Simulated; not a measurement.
# LaNi2Ge2: properties at the relaxed cell, part 4 of 4

This session takes LaNi2Ge2 and sets out to relax it again with other functionals.

DFT PBE, scalar-relativistic, plane waves, PAW. The steps go on from the part before. Steps at another level of theory say so in their titles or inputs.

## (5) The cell under r2SCAN

Contents of input.yaml:

```yaml
crystal:
  lattice:
    - [-2.1042279334, 2.1042279334, 4.9828927961]
    - [2.1042279334, -2.1042279334, 4.9828927961]
    - [2.1042279334, 2.1042279334, -4.9828927961]
  atoms:
    - { symbol: La, position: [0.0, 0.0, 0.0] }
    - { symbol: Ni, position: [0.25, 0.75, 0.5] }
    - { symbol: Ni, position: [0.75, 0.25, 0.5] }
    - { symbol: Ge, position: [0.6350542999, 0.6350542999, 0.0] }
    - { symbol: Ge, position: [0.3649457001, 0.3649457001, 0.0] }
basis:
  ecutwfc: 500
kpoints:
  mp_grid: { grid: [12, 12, 12] }
hamiltonian:
  xc: r2scan
scf:
  occupations: { method: gaussian, width: 0.1 }
output:
  forces: true
  stress: true
  eigenvalues: true
relax:
  adjacent_minimum: "off"
  f_tol: 0.005
  max_steps: 50
  cell: { stress_tol: 0.05 }
```

Launch:

```bash
dft run input.yaml --threads 2 --pin off --max-ram 5120MiB --backend cpu --events-out ev --progress --plain --runs-dir out
```

Output:

```text
Warning: RAYON_NUM_THREADS=2 ignored (pool sized by the plan → 2); use --threads N
Engine: dft, aarch64-unknown-linux-gnu
Pseudopotentials: kind: paw
Pseudopotential: La, paw, valence charge 11, recommended cutoff 500 eV (meta_gga), La.paw
Pseudopotential: Ni, paw, valence charge 18, recommended cutoff 500 eV (meta_gga), Ni.paw
Pseudopotential: Ge, paw, valence charge 14, recommended cutoff 500 eV (meta_gga), Ge.paw
Functional definition: r2SCAN
  parameter k0 = 0.174
  parameter k1 = 0.065
  parameter a1 = 4.9479
  exchange = r2scan_x(k0 = k0, k1 = k1, a1 = a1)
  correlation = r2scan_c
Crystal: 5 atoms, lattice volume = 88.253 Å³
Basis set: ecut = 500 eV, 2259 PW (Γ), exchange–correlation on 180×180×180 points (64 copies of the dense FFT grid, shifted against one another)
Bands: 45, of which v1, the nominal top of the filled ones, is band 38 counted from 1 (37 counted from 0)
Symmetry: 16 space group operations
Space group: I4/mmm (ITA 139), of the structure as read, at distance tolerance 4.5e-5 Å
k-points: 163 of 1728
Non-local potential: La, projectors of the file, l = 0: 3, l = 1: 2, l = 2: 2, l = 3: 3
Non-local potential: Ni, projectors of the file, l = 0: 3, l = 1: 2, l = 2: 3, l = 3: 1
Non-local potential: Ge, projectors of the file, l = 0: 2, l = 1: 2, l = 2: 3, l = 3: 1
PAW form: soft (Blöchl's): semilocal exchange-correlation on the pseudo side does not see the compensation charge
PAW frozen core: La, regenerated for the run's functional (the file was generated under x = pbe(κ = 0.804, μ = 0.2195149727645171), c = pbe(β = 0.06672455060314922))
PAW frozen core: Ni, regenerated for the run's functional (the file was generated under x = pbe(κ = 0.804, μ = 0.2195149727645171), c = pbe(β = 0.06672455060314922))
PAW frozen core: Ge, regenerated for the run's functional (the file was generated under x = pbe(κ = 0.804, μ = 0.2195149727645171), c = pbe(β = 0.06672455060314922))
PAW one-centre angular grid: La, 974 points (default); XC on 160 Gauss nodes
PAW one-centre angular grid: Ni, 590 points (default); XC on 160 Gauss nodes
PAW one-centre angular grid: Ge, 590 points (default); XC on 160 Gauss nodes
Initial density: superposition of atomic densities (neutral atoms: chi_scale 0, normalization atom), corrected by the library's trained network
Initial wavefunctions: pseudopotential atomic-orbital guess
Functional: x = r2scan, c = r2scan; τ floored in thin density (d = 2e-4 eV/Å³)
SCF iter   1: F=—  HF=-26564.506401 eV  |F-HF|=—  |Δ(HF+E_count)|=         —  Δρ=3.64e-2  dr2=1.20e0  dr2_τ=1.04e-1  ethr=1.77e-3  ⟨swp⟩=5.8  Hψ=26011  notcnv=0  defer=3
preconditioner: auto → Kerker (q_TF=auto, 2.655 Å⁻¹)  [metal: Δε(μ)=0.006 eV  Ē_g=14.837 eV  σ=0.100 eV  W_gap=0.03  n_scr=32 (ndim 8)  ℏωp=29.8 eV  f_vac=0.000  D(μ)=3.65/eV (n_scr^D=32)]
SCF iter   2: F=—  HF=-26564.727357 eV  |F-HF|=—  |Δ(HF+E_count)|=   2.21e-1  Δρ=4.84e-2  dr2=1.34e0  dr2_τ=9.13e-3  ethr=1.60e-3  ⟨swp⟩=3.0  Hψ=12237  notcnv=0  defer=406
SCF iter   3: F=—  HF=-26564.585043 eV  |F-HF|=—  |Δ(HF+E_count)|=   1.42e-1  Δρ=5.88e-3  dr2=5.56e-2  dr2_τ=3.21e-4  ethr=1.60e-3  ⟨swp⟩=2.1  Hψ=9536  notcnv=0  defer=406
SCF iter   4: F=—  HF=-26564.568642 eV  |F-HF|=—  |Δ(HF+E_count)|=   1.64e-2  Δρ=8.29e-3  dr2=3.98e-2  dr2_τ=4.09e-4  ethr=7.41e-5  ⟨swp⟩=2.4  Hψ=13472  notcnv=0  defer=401
SCF iter   5: F=—  HF=-26564.567621 eV  |F-HF|=—  |Δ(HF+E_count)|=   1.02e-3  Δρ=1.10e-3  dr2=2.72e-3  dr2_τ=9.44e-6  ethr=5.31e-5  ⟨swp⟩=2.0  Hψ=10291  notcnv=0  defer=401
SCF iter   6: F=—  HF=-26564.567210 eV  |F-HF|=—  |Δ(HF+E_count)|=   4.11e-4  Δρ=1.44e-3  dr2=1.41e-3  dr2_τ=6.95e-6  ethr=3.63e-6  ⟨swp⟩=2.0  Hψ=12401  notcnv=0  defer=401
SCF iter   7: F=—  HF=-26564.567218 eV  |F-HF|=—  |Δ(HF+E_count)|=   7.84e-6  Δρ=4.56e-4  dr2=1.55e-4  dr2_τ=9.00e-7  ethr=1.88e-6  ⟨swp⟩=1.3  Hψ=7033  notcnv=0  defer=401
SCF iter   8: F=—  HF=-26564.567212 eV  |F-HF|=—  |Δ(HF+E_count)|=   6.60e-6  Δρ=8.21e-5  dr2=4.26e-6  dr2_τ=2.86e-8  ethr=2.07e-7  ⟨swp⟩=2.0  Hψ=10540  notcnv=0  defer=401
SCF iter   9: F=—  HF=-26564.567226 eV  |F-HF|=—  |Δ(HF+E_count)|=   1.46e-5  Δρ=2.68e-5  dr2=5.14e-7  dr2_τ=3.75e-9  ethr=5.69e-9  ⟨swp⟩=2.2  Hψ=10259  notcnv=0  defer=401
SCF iter  10: F=-26564.567226 eV  HF=-26564.567226 eV  |F-HF|=8.82e-9  |Δ(HF+E_count)|=   1.75e-8  Δρ=3.51e-6  dr2=7.91e-9  dr2_τ=1.59e-10  ethr=1.33e-10  ⟨swp⟩=10.6  Hψ=33442  notcnv=0
SCF 1 converged in 10 iterations: F = -26564.567226 eV  dr2 = 7.91e-9
relax step   1: F+E_penalty+E_count = -26564.56722617 eV  Δ(F+E_penalty+E_count) = +0.000e0 eV  max|allowed force component| = 2.011e-1 eV/Å  Δτ_max = 0.0000 Å  P = -2.327 GPa  Ω = 88.253 Å³  (10 SCF iters, dr2 threshold 1.00e-7 eV, accepted)
Crystal: 5 atoms, lattice volume = 86.499 Å³
Basis set: ecut = 500 eV, 2211 PW (Γ), exchange–correlation on 180×180×180 points (64 copies of the dense FFT grid, shifted against one another)
Initial density: handed on by an earlier stage of this run
Initial wavefunctions: those handed on with the density
iter 1 solved again at ethr=7.64e-6 eV; its pass at ethr=3.10e-3 eV (dr2=5.73e-3 eV) is discarded
SCF iter   1: F=—  HF=-26564.561201 eV  |F-HF|=—  |Δ(HF+E_count)|=         —  Δρ=2.90e-3  dr2=5.53e-3  dr2_τ=8.69e-3  ethr=7.64e-6  ⟨swp⟩=1.6  Hψ=36132  notcnv=0
preconditioner: auto → Kerker (q_TF=auto, 2.664 Å⁻¹)  [metal: Δε(μ)=0.004 eV  Ē_g=14.383 eV  σ=0.100 eV  W_gap=0.02  n_scr=32 (ndim 8)  ℏωp=30.1 eV  f_vac=0.000  D(μ)=4.03/eV (n_scr^D=32)]
SCF iter   2: F=—  HF=-26564.582162 eV  |F-HF|=—  |Δ(HF+E_count)|=   2.10e-2  Δρ=4.85e-3  dr2=1.47e-2  dr2_τ=5.76e-5  ethr=7.37e-6  ⟨swp⟩=2.0  Hψ=13861  notcnv=0  recentre
SCF iter   3: F=—  HF=-26564.580715 eV  |F-HF|=—  |Δ(HF+E_count)|=   1.45e-3  Δρ=5.21e-4  dr2=3.38e-4  dr2_τ=4.88e-6  ethr=7.37e-6  ⟨swp⟩=2.0  Hψ=9520  notcnv=0
SCF iter   4: F=—  HF=-26564.580735 eV  |F-HF|=—  |Δ(HF+E_count)|=   2.03e-5  Δρ=6.85e-4  dr2=3.10e-4  dr2_τ=1.11e-6  ethr=4.51e-7  ⟨swp⟩=2.0  Hψ=9873  notcnv=0
SCF iter   5: F=—  HF=-26564.580708 eV  |F-HF|=—  |Δ(HF+E_count)|=   2.70e-5  Δρ=8.60e-5  dr2=6.76e-6  dr2_τ=1.28e-7  ethr=4.13e-7  ⟨swp⟩=2.0  Hψ=9525  notcnv=0
SCF iter   6: F=—  HF=-26564.580711 eV  |F-HF|=—  |Δ(HF+E_count)|=   2.86e-6  Δρ=1.45e-4  dr2=1.12e-5  dr2_τ=4.14e-8  ethr=9.01e-9  ⟨swp⟩=2.0  Hψ=11948  notcnv=0
SCF iter   7: F=—  HF=-26564.580711 eV  |F-HF|=—  |Δ(HF+E_count)|=   3.32e-7  Δρ=5.75e-5  dr2=1.83e-6  dr2_τ=4.69e-9  ethr=9.01e-9  ⟨swp⟩=2.5  Hψ=9955  notcnv=0
SCF iter   8: F=-26564.580710 eV  HF=-26564.580710 eV  |F-HF|=2.56e-7  |Δ(HF+E_count)|=   1.05e-7  Δρ=2.71e-5  dr2=4.17e-7  dr2_τ=1.42e-9  ethr=6.67e-10  ⟨swp⟩=6.2  Hψ=30987  notcnv=0
SCF 2 converged in 8 iterations: F = -26564.580710 eV  dr2 = 4.17e-7
relax step   2: F+E_penalty+E_count = -26564.58071015 eV  Δ(F+E_penalty+E_count) = -1.348e-2 eV  max|allowed force component| = 1.347e-1 eV/Å  Δτ_max = 0.0017 Å  P = -0.016 GPa  Ω = 86.499 Å³  energy of the carried Pulay correction = +1.083e-3 eV  (8 SCF iters, dr2 threshold 5.00e-7 eV, accepted)
Crystal: 5 atoms, lattice volume = 86.590 Å³
iter 1 solved again at ethr=3.41e-7 eV; its pass at ethr=3.10e-3 eV (dr2=2.56e-4 eV) is discarded
SCF iter   1: F=—  HF=-26564.581487 eV  |F-HF|=—  |Δ(HF+E_count)|=         —  Δρ=5.72e-4  dr2=2.55e-4  dr2_τ=4.61e-4  ethr=3.41e-7  ⟨swp⟩=2.0  Hψ=29181  notcnv=0
preconditioner: auto → Kerker (q_TF=auto, 2.664 Å⁻¹)  [metal: Δε(μ)=0.001 eV  Ē_g=14.398 eV  σ=0.100 eV  W_gap=0.00  n_scr=32 (ndim 8)  ℏωp=30.1 eV  f_vac=0.000  D(μ)=4.02/eV (n_scr^D=32)]
SCF iter   2: F=—  HF=-26564.582149 eV  |F-HF|=—  |Δ(HF+E_count)|=   6.62e-4  Δρ=6.00e-4  dr2=1.48e-4  dr2_τ=1.63e-6  ethr=3.39e-7  ⟨swp⟩=2.0  Hψ=9909  notcnv=0
SCF iter   3: F=—  HF=-26564.582146 eV  |F-HF|=—  |Δ(HF+E_count)|=   3.01e-6  Δρ=3.73e-4  dr2=1.26e-4  dr2_τ=6.78e-7  ethr=1.98e-7  ⟨swp⟩=2.0  Hψ=9406  notcnv=0
SCF iter   4: F=—  HF=-26564.582142 eV  |F-HF|=—  |Δ(HF+E_count)|=   3.80e-6  Δρ=9.19e-5  dr2=1.29e-5  dr2_τ=9.45e-8  ethr=1.68e-7  ⟨swp⟩=1.8  Hψ=8412  notcnv=0
SCF iter   5: F=—  HF=-26564.582142 eV  |F-HF|=—  |Δ(HF+E_count)|=   6.29e-8  Δρ=3.87e-5  dr2=1.48e-6  dr2_τ=1.49e-8  ethr=1.72e-8  ⟨swp⟩=2.0  Hψ=11170  notcnv=0
SCF iter   6: F=-26564.582142 eV  HF=-26564.582142 eV  |F-HF|=1.09e-7  |Δ(HF+E_count)|=   7.39e-8  Δρ=1.19e-5  dr2=1.64e-7  dr2_τ=9.78e-10  ethr=6.67e-10  ⟨swp⟩=6.4  Hψ=31625  notcnv=0
SCF 3 converged in 6 iterations: F = -26564.582142 eV  dr2 = 1.64e-7
relax step   3: F+E_penalty+E_count = -26564.58214189 eV  Δ(F+E_penalty+E_count) = -1.432e-3 eV  max|allowed force component| = 6.823e-2 eV/Å  Δτ_max = 0.0075 Å  P = -0.024 GPa  Ω = 86.590 Å³  energy of the carried Pulay correction = +1.025e-3 eV  (6 SCF iters, dr2 threshold 5.00e-7 eV, accepted)
[... 10 lines left out ...]
relax step   4: F+E_penalty+E_count = -26564.58272441 eV  Δ(F+E_penalty+E_count) = -5.825e-4 eV  max|allowed force component| = 2.139e-3 eV/Å  Δτ_max = 0.0075 Å  P = +0.003 GPa  Ω = 86.674 Å³  energy of the carried Pulay correction = +9.735e-4 eV  (6 SCF iters, dr2 threshold 2.91e-7 eV, accepted)
[... 11 lines left out ...]
relax step   5: F+E_penalty+E_count = -26564.58273588 eV  Δ(F+E_penalty+E_count) = -1.148e-5 eV  max|allowed force component| = 1.024e-3 eV/Å  Δτ_max = 0.0004 Å  P = -0.000 GPa  Ω = 86.687 Å³  energy of the carried Pulay correction = +9.653e-4 eV  (7 SCF iters, dr2 threshold 9.81e-9 eV, accepted)
Initial wavefunctions: pseudopotential atomic-orbital guess (no wavefunctions were taken with the density)
iter 1 solved again at ethr=1.50e-7 eV; its pass at ethr=3.10e-3 eV (dr2=1.13e-4 eV) is discarded
SCF iter   1: F=—  HF=-26564.581779 eV  |F-HF|=—  |Δ(HF+E_count)|=         —  Δρ=4.08e-5  dr2=3.87e-7  dr2_τ=5.25e-7  ethr=1.50e-7  ⟨swp⟩=3.3  Hψ=46187  notcnv=0
SCF iter   2: F=—  HF=-26564.581823 eV  |F-HF|=—  |Δ(HF+E_count)|=   4.36e-5  Δρ=8.94e-5  dr2=4.84e-6  dr2_τ=6.39e-8  ethr=5.16e-10  ⟨swp⟩=2.7  Hψ=13845  notcnv=0
SCF iter   3: F=—  HF=-26564.581823 eV  |F-HF|=—  |Δ(HF+E_count)|=   1.94e-7  Δρ=7.22e-5  dr2=3.15e-6  dr2_τ=3.77e-8  ethr=5.16e-10  ⟨swp⟩=2.0  Hψ=13505  notcnv=0
SCF iter   4: F=—  HF=-26564.581823 eV  |F-HF|=—  |Δ(HF+E_count)|=   4.65e-7  Δρ=6.20e-6  dr2=1.07e-8  dr2_τ=9.00e-10  ethr=5.16e-10  ⟨swp⟩=2.0  Hψ=13495  notcnv=0
SCF iter   5: F=—  HF=-26564.581823 eV  |F-HF|=—  |Δ(HF+E_count)|=   2.44e-8  Δρ=6.24e-6  dr2=2.31e-8  dr2_τ=3.29e-10  ethr=1.43e-11  ⟨swp⟩=2.0  Hψ=13467  notcnv=0
SCF iter   6: F=—  HF=-26564.581823 eV  |F-HF|=—  |Δ(HF+E_count)|=   5.46e-9  Δρ=1.22e-6  dr2=1.00e-9  dr2_τ=1.03e-10  ethr=1.43e-11  ⟨swp⟩=2.0  Hψ=9704  notcnv=0
SCF iter   7: F=-26564.581823 eV  HF=-26564.581823 eV  |F-HF|=7.28e-12  |Δ(HF+E_count)|=  4.84e-10  Δρ=1.68e-7  dr2=3.23e-11  dr2_τ=1.60e-12  ethr=1.00e-12  ⟨swp⟩=4.0  Hψ=34184  notcnv=0
SCF 6 converged in 7 iterations: F = -26564.581823 eV  dr2 = 3.23e-11
relax step   6: F+E_penalty+E_count = -26564.58182255 eV  Δ(F+E_penalty+E_count) = +9.133e-4 eV  max|allowed force component| = 9.784e-4 eV/Å  Δτ_max = 0.0000 Å  P = -0.008 GPa  Ω = 86.687 Å³  stress off target by 1.69e-2 GPa  SCF on the basis re-selected at this cell (its energy is not comparable with the rows above)  (7 SCF iters)
basis re-selected at this cell: Δ(F+E_penalty+E_count) = +9.133e-4 eV, ΔP = -0.008 GPa vs the last step (what re-selecting the basis moved, of the pressure what is left beyond the Pulay correction that the steps carried, after the strain that the cell walked since its last selection, with what the two solves' SCF thresholds leave and, on support functions, any second-order correction that the steps lacked; it is no measure of the basis error at this ecutwfc). This SCF's stress stands 1.69e-2 GPa from its target on what of the cell is left free (relax.cell.stress_tol is 5.00e-2 GPa) and its largest allowed force component is 9.78e-4 eV/Å (relax.f_tol is 5.00e-3 eV/Å): within both
SCF converged after 7 iterations
Free energy (F): -26564.581823 eV
Harris-Foulkes:  -26564.581823 eV  (|F-HF|=7.28e-12)
Internal energy: -26564.561693 eV  (E = F + TS)
E sigma→0 (E₀):  -26564.571758 eV
Entropy (-TS):   -0.020130 eV (-4.026 meV/atom)
Fermi energy:    13.936750 eV
--- Per-component energies (eV) ---
  E_band       = -925.540998
  E_kinetic    = 985.692227
  E_local      = -14181.449437  (includes V_loc(G=0)·N_el)
  E_nonlocal   = 2221.882492
  E_hartree    = 6199.259060
  E_xc         = -430.024198
  E_vxc        = -533.313797  (∫ρ·V_xc dr)
  E_paw        = -12802.197619  (= ΣΔE_a)
  E_vpaw       = -1850.288606  (= ΣTr[D̂ρ^β])
  E_aug_tail   = 0.000502  (compensation charges beyond the density's cutoff)
  E_vtau       = 33.417540  (kinetic-family band-sum trace: ∫τ·v_τ [+ j·A + Jᵃ·Aᵃ] dr)
  E_ewald      = -8555.021563
  E_core_change = -2.703156  (= ΣΔE_core)
  E_smearing   = -0.020130  (= −TS)
  E_closure    = -0.000000  (closes the sum)
  Σ components = -26564.581823   (vs F -26564.581823, Δ=0.00e0)
--- Forces (eV/Å), atoms counted from 1 ---
  atom   1  La    -0.00000000     0.00000000     0.00000000
  atom   2  Ni    -0.00000000     0.00000000     0.00000000
  atom   3  Ni     0.00000000    -0.00000000     0.00000000
  atom   4  Ge     0.00000000     0.00000000    -0.00097845
  atom   5  Ge     0.00000000    -0.00000000     0.00097845
  max |Σ_I F_I| component: 4.34e-19 eV/Å
--- Stress (GPa, compression-positive) ---
       -0.016895       0.000000       0.000000
        0.000000      -0.016895      -0.000000
       -0.000000      -0.000000       0.010655
  P = ⅓ Tr σ = -0.0077 GPa (-0.077 kbar)
--- Band table (eV; the first three rows and the last of 163) ---
  k-point 0: bands = ["-92.7019", "-92.6998", "-51.6448", "-51.6418", "-51.6392", "-51.6392", "-51.6232", "-51.6232", "-19.4611", "-10.8054", "-10.7590", "-10.7590", "-10.7225", "-10.7225", "-10.7005", "-10.6995", "-10.6983", "-10.6863", "-10.6703", "-2.8532", "-2.6937", "-2.6937", "2.5445", "6.3267", "8.6505", "10.9561", "10.9561", "11.3174", "11.5349", "11.5349", "11.9409", "12.2831", "12.6096", "12.6096", "12.6559", "12.6931", "13.1327", "13.6414", "15.4832", "15.4832", "16.0339", "16.7920", "16.9095", "16.9149", "16.9149"]
  k-point 1: bands = ["-92.7018", "-92.6999", "-51.6447", "-51.6419", "-51.6393", "-51.6380", "-51.6244", "-51.6231", "-19.4581", "-10.8055", "-10.7597", "-10.7593", "-10.7229", "-10.7221", "-10.7002", "-10.6988", "-10.6979", "-10.6863", "-10.6707", "-2.8468", "-2.7352", "-2.7143", "2.6911", "6.2684", "8.7623", "10.7488", "10.9855", "11.1771", "11.3886", "11.4754", "12.1528", "12.2777", "12.5146", "12.6044", "12.6198", "12.6794", "13.2604", "13.6137", "14.9683", "15.6881", "16.2608", "16.7909", "16.9013", "16.9040", "16.9070"]
  k-point 2: bands = ["-92.7016", "-92.7001", "-51.6444", "-51.6422", "-51.6396", "-51.6348", "-51.6276", "-51.6228", "-19.4498", "-10.8058", "-10.7616", "-10.7599", "-10.7239", "-10.7210", "-10.6993", "-10.6972", "-10.6967", "-10.6859", "-10.6719", "-2.8313", "-2.8300", "-2.7700", "3.0749", "6.1406", "8.9689", "10.3774", "10.4251", "11.0739", "11.4523", "11.4971", "12.2628", "12.3823", "12.4174", "12.4755", "12.6084", "12.7394", "13.3708", "13.5916", "14.2971", "16.1201", "16.6116", "16.7772", "16.8590", "16.8617", "16.8719"]
  k-point 162: bands = ["-92.7019", "-92.6998", "-51.6448", "-51.6418", "-51.6391", "-51.6391", "-51.6232", "-51.6232", "-19.4590", "-10.8102", "-10.7675", "-10.7675", "-10.7136", "-10.7136", "-10.7055", "-10.6945", "-10.6915", "-10.6805", "-10.6760", "-3.0052", "-2.6984", "-2.6984", "4.0898", "4.1028", "9.8494", "10.7940", "10.7940", "11.3395", "11.4211", "11.4211", "11.5171", "11.5996", "12.6561", "13.1163", "13.1163", "13.1327", "14.4126", "15.1315", "16.0812", "16.3082", "16.5736", "16.5736", "16.8262", "16.8733", "16.8733"]
--- Relaxed structure (5 steps of the walk, 5 accepted, 1 SCFs on fresh bases) ---
  F+E_penalty+E_count = -26564.58182255 eV   max|allowed force component| = 9.784e-4 eV/Å   (the final SCF, on the basis selected at the relaxed cell)
  cell:  # Å, volume = 86.6870 Å³
    - [-2.090179061985888, 2.090179061985888, 4.960519621518251]
    - [2.090179061985888, -2.090179061985888, 4.960519621518251]
    - [2.090179061985888, 2.090179061985888, -4.960519621518251]
  atoms:
    - { symbol: La, position: [5.657207095983728e-20, 5.657207095983724e-20, -3.246336893009938e-35] }
    - { symbol: Ni, position: [0.25, 0.75, 0.5] }
    - { symbol: Ni, position: [0.75, 0.25, 0.5] }
    - { symbol: Ge, position: [0.6364260585970032, 0.6364260585970032, -3.212510944741749e-36] }
    - { symbol: Ge, position: [0.36357394140299665, 0.36357394140299665, -5.7392849544646076e-36] }
```

Wall time 3.9 min (2 threads of Arm Neoverse V2, shared host); peak memory 1.2 GiB.

The steps of the relaxation:

```csv
step,energy from step 1 (eV/cell),largest force component (eV/Å),pressure (GPa),volume (Å³)
1,0.0000,0.2011,-2.33,88.25
2,-0.0135,0.1347,-0.02,86.50
3,-0.0149,0.0682,-0.02,86.59
4,-0.0155,0.0021,0.00,86.67
5,-0.0155,0.0010,0.00,86.69
6,-0.0146,0.0010,-0.01,86.69
```

Step 1 is the start. Step 6 repeats the geometry before it on a plane-wave basis chosen anew for that cell, so its energy need not be comparable with the rows above.

Lengths and angles in the start's conventional setting:

|  | before | after | change |
| --- | --- | --- | --- |
| a (Å) | 4.208 | 4.180 | -0.7 % |
| b (Å) | 4.208 | 4.180 | -0.7 % |
| c (Å) | 9.966 | 9.921 | -0.4 % |
| volume (Å³/atom) | 17.65 | 17.34 | -1.8 % |
| shortest distance (Å) | 2.396 | 2.375 | -0.9 % |
| space group (0.01 Å) | I4/mmm | I4/mmm | same |

The run keeps the 16 symmetry operations of the start, so it could not have lowered the symmetry.

## (6) Relaxed cells side by side

Lengths are those of the vectors of the cell that was run.

```
functional  a (Å)  b (Å)  c (Å)  volume (Å³/atom)  against the listed cell  gap on the mesh (eV)
       PBE  5.804  5.804  5.804             17.65                   +2.0 %                  0.00
    PBEsol  5.713  5.713  5.713             16.89                   -2.4 %                  0.00
PBE+D3(BJ)  5.728  5.728  5.728             17.03                   -1.6 %                  0.00
       LDA  5.657  5.657  5.657             16.43                   -5.0 %                  0.00
    r2SCAN  5.774  5.774  5.774             17.34                   +0.2 %                  0.00
```

## (7) What this shows

What follows sums up all 4 parts.

The volumes rise in the order LDA, PBEsol, PBE+D3(BJ), r2SCAN, PBE, over 7.4 %. The runs treat La without spin-orbit coupling. The final runs have no spin polarisation, so no magnetic state was tried and one may lie lower.
